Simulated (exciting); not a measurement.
A run of exciting sodium:

The input input.xml:

```xml
<input>
  <title>Ti3Ag</title>
  <structure speciespath="./" tshift="false">
    <crystal scale="1">
      <basevect>7.912283283808 0.000000000000 0.000000000000</basevect>
      <basevect>0.000000000000 7.912283283808 0.000000000000</basevect>
      <basevect>0.000000000000 0.000000000000 7.464418192272</basevect>
    </crystal>
    <species speciesfile="Ag.xml" rmt="2.3">
      <atom coord="0.000000000000 0.000000000000 0.000000000000"/>
    </species>
    <species speciesfile="Ti.xml" rmt="2">
      <atom coord="0.500000000000 0.500000000000 0.000000000000"/>
      <atom coord="0.500000000000 0.000000000000 0.500000000000"/>
      <atom coord="0.000000000000 0.500000000000 0.500000000000"/>
    </species>
  </structure>
  <groundstate do="fromscratch" ngridk="7 7 7" rgkmax="9" gmaxvr="14" lmaxapw="10" lmaxmat="10" lmaxvr="8" xctype="GGA_PBE_SOL" stype="Fermi Dirac" swidth="0.00183747" nempty="30" ValenceRelativity="iora*" epsengy="1e-05" epspot="1e-05" maxscl="60" tforce="true" outputlevel="normal"/>
  <properties>
    <chargedensityplot>
      <plot3d>
        <box grid="21 21 20">
          <origin coord="0 0 0"/>
          <point coord="1 0 0"/>
          <point coord="0 1 0"/>
          <point coord="0 0 1"/>
        </box>
      </plot3d>
    </chargedensityplot>
    <elfplot>
      <plot3d>
        <box grid="21 21 20">
          <origin coord="0 0 0"/>
          <point coord="1 0 0"/>
          <point coord="0 1 0"/>
          <point coord="0 0 1"/>
        </box>
      </plot3d>
    </elfplot>
    <exccplot>
      <plot3d>
        <box grid="21 21 20">
          <origin coord="0 0 0"/>
          <point coord="1 0 0"/>
          <point coord="0 1 0"/>
          <point coord="0 0 1"/>
        </box>
      </plot3d>
    </exccplot>
  </properties>
</input>
```

Potentials or basis: all-electron LAPW+lo, shipped species files, valence relativity iora*.

Launch:

```sh
$ OMP_NUM_THREADS=1 exciting_smp
```

Hardware: 1 thread of Intel(R) Xeon(R) 6975P-C (Granite Rapids), with other jobs on the host.

Question: How long does it take, and how much memory?

Answer: Run time: 8.2 min on 1 thread of Intel(R) Xeon(R) 6975P-C (Granite Rapids), on a shared host, peak memory 0.21 GiB. Counts: scf iterations 19, plane waves 731.
